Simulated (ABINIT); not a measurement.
# HfTaN2 (R-3m) in ABINIT: reference runs, part 2 of 2

ABINIT 10.8.3 (patched build). The steps go on from the part before.

### Step 3. Equation of state, PBEsol

Contents of run.abi:

```
# Datasets: one volume each
ndtset 7
scalecart1 3*0.9795861087
scalecart2 3*0.9864848297
scalecart3 3*0.9932883884
scalecart4 3*1.0000000000
scalecart5 3*1.0066227096
scalecart6 3*1.0131594038
scalecart7 3*1.0196128224

# Pseudopotentials
pp_dirpath "./"
pseudos "Ta.upf, Hf.upf, N.upf"

# Structure
acell 5.4513437937 5.4513437937 5.4513437937 Angstrom
rprim
     0.2909954035     0.1680062745     0.9418575088
    -0.2909954035     0.1680062745     0.9418575088
     0.0000000000    -0.3360125491     0.9418575088
ntypat 3
znucl 73 72 7
natom 4
typat 1 2 3 3
xred
     0.5000000000     0.5000000000     0.5000000000
     0.0000000000     0.0000000000     0.0000000000
     0.7497020000     0.7497020000     0.7497020000
     0.2502980000     0.2502980000     0.2502980000

# Plane-wave basis
ecut 42.0

# k points
kptopt 1
ngkpt 10 10 10
nshiftk 1
shiftk 0.0 0.0 0.0

# Exchange and correlation
ixc -116133

# Bands and occupations
nband 22
occopt 3
tsmear 0.00183747

# SCF cycle
nstep 100
tolvrs 1.0e-10

# Output
iomode 3
prtwf 0
prtden 0
prteig 0
prtebands 0
enunit 1
```

Potentials or basis: PseudoDojo NC SR PBEsol v0.4.1 standard.

The run is started by

```sh
> mpirun --bind-to none -np 4 abinit run.abi > log 2>&1
```

run.abo:

```text
.Version 10.8.3 of ABINIT
 DATASET    1 : space group R-3 m (#166); Bravais hR (rhombohedral)
================================================================================
 Values of the parameters that define the memory need for DATASET  1.
     intxc =       0    ionmov =       0      iscf =       7    lmnmax =       8
     lnmax =       8     mgfft =      60  mpssoang =       4    mqgrid =    3001
     natom =       4  nloc_mem =       1    nspden =       1   nspinor =       1
    nsppol =       1      nsym =      12    n1xccc =    2501    ntypat =       3
    occopt =       3   xclevel =       2
       mpw =        3721          nfft =      216000          nkpt =         116
================================================================================
================================================================================
[... 61 lines left out ...]
 DATASET    7 : space group R-3 m (#166); Bravais hR (rhombohedral)
================================================================================
 Values of the parameters that define the memory need for DATASET  7.
     intxc =       0    ionmov =       0      iscf =       7    lmnmax =       8
     lnmax =       8     mgfft =      64  mpssoang =       4    mqgrid =    3001
     natom =       4  nloc_mem =       1    nspden =       1   nspinor =       1
    nsppol =       1      nsym =      12    n1xccc =    2501    ntypat =       3
    occopt =       3   xclevel =       2
       mpw =        4187          nfft =      262144          nkpt =         116
================================================================================
================================================================================

--------------------------------------------------------------------------------
------------- Echo of variables that govern the present computation ------------
--------------------------------------------------------------------------------
 -outvars: echo values of preprocessed input variables --------
            acell      1.0301546788E+01  1.0301546788E+01  1.0301546788E+01 Bohr
              amu      1.80947900E+02  1.78490000E+02  1.40067400E+01
             ecut      4.20000000E+01 Hartree
           enunit           1
                       outvar_i_n : Printing only first  50 k-points.
              ixc     -116133
           jdtset        1    2    3    4    5    6    7
[... 169 lines left out ...]

================================================================================

--- !BeginCycle
iteration_state: {dtset: 1, }
solver: {iscf: 7, nstep: 100, nline: 4, wfoptalg: 0, }
tolerances: {tolvrs: 1.00E-10, }
...
[... 1097 lines left out ...]
-Cartesian components of stress tensor (GPa)         [Pressure= -2.2867E+01 GPa]
- sigma(1 1)=  2.30101313E+01  sigma(3 2)=  2.00952667E-08
- sigma(2 2)=  2.30101313E+01  sigma(3 1)=  0.00000000E+00
- sigma(3 3)=  2.25794834E+01  sigma(2 1)=  0.00000000E+00

== END DATASET(S) ==============================================================
================================================================================

 -outvars: echo values of variables after computation  --------
            acell      1.0301546788E+01  1.0301546788E+01  1.0301546788E+01 Bohr
           etotal1    -1.4235419514E+02
           etotal2    -1.4235580883E+02
           etotal3    -1.4235597525E+02
           etotal4    -1.4235484538E+02
           etotal5    -1.4235255451E+02
           etotal6    -1.4234922405E+02
           etotal7    -1.4234496306E+02
            fcart1    -0.0000000000E+00 -0.0000000000E+00 -0.0000000000E+00
                      -0.0000000000E+00 -0.0000000000E+00 -0.0000000000E+00
                      -8.7142670541E-19  8.5291204556E-19  5.2091335485E-03
                       8.7142670541E-19 -8.5291204556E-19 -5.2091335485E-03
            fcart2    -5.1014665977E-19 -0.0000000000E+00 -2.1684043450E-19
                      -5.1014665977E-19 -0.0000000000E+00 -2.1684043450E-19
                       5.6084027247E-19 -4.6151142364E-19  4.7207291550E-03
                       4.5945304708E-19  4.6151142364E-19 -4.7207291550E-03
            fcart3     2.9129721546E-19 -0.0000000000E+00 -0.0000000000E+00
                       2.9129721546E-19 -0.0000000000E+00 -0.0000000000E+00
[... 66 lines left out ...]
                       0.0000000000E+00  0.0000000000E+00  0.0000000000E+00
                       5.9639224414E-17 -4.0868859266E-10  1.1547785298E+01
                      -5.9639224414E-17 -1.3644612374E-10  3.8553819577E+00
           xangst5     0.0000000000E+00 -2.7437246082E-10  7.7525889795E+00
                       0.0000000000E+00  0.0000000000E+00  0.0000000000E+00
                      -8.4931855759E-17 -4.1139510265E-10  1.1624262926E+01
                       8.4931855759E-17 -1.3734981899E-10  3.8809150328E+00
           xangst6     2.8283924241E-17 -2.7615414213E-10  7.8029318766E+00
                       0.0000000000E+00  0.0000000000E+00  0.0000000000E+00
                       1.5731452497E-17 -4.1406669558E-10  1.1699747267E+01
                      -1.0713109675E-16 -1.3824160316E-10  3.9061164857E+00
           xangst7     0.0000000000E+00 -2.7791299929E-10  7.8526334196E+00
                       0.0000000000E+00  0.0000000000E+00  0.0000000000E+00
                      -7.8355798162E-17 -4.1670388268E-10  1.1774269960E+01
                       1.9605325836E-17 -1.3912211589E-10  3.9309968793E+00
             xred      5.0000000000E-01  5.0000000000E-01  5.0000000000E-01
                       0.0000000000E+00  0.0000000000E+00  0.0000000000E+00
                       7.4970200000E-01  7.4970200000E-01  7.4970200000E-01
                       2.5029800000E-01  2.5029800000E-01  2.5029800000E-01
 Calculation completed.
```

Hardware: 4 MPI ranks of Arm Neoverse V2, shared host.

What came out:

* Equilibrium volume: 10.88 Å³/atom
* Bulk modulus at fixed shape and positions: 320 GPa
* Pressure derivative of the bulk modulus: 4.4

Energy against volume, from the lowest point:
| volume (Å³/atom) | energy (meV/atom) |
| --- | --- |
| 10.518 | 12.11 |
| 10.742 | 1.13 |
| 10.965 | 0.00 |
| 11.189 | 7.69 |
| 11.413 | 23.27 |
| 11.637 | 45.93 |
| 11.861 | 74.91 |

Caveat: pressures at fixed basis lie under the slope of the energies; the cell was scaled at fixed shape and fractional positions, which overstates the stiffness of a crystal with free parameters, most of all of layers and chains.
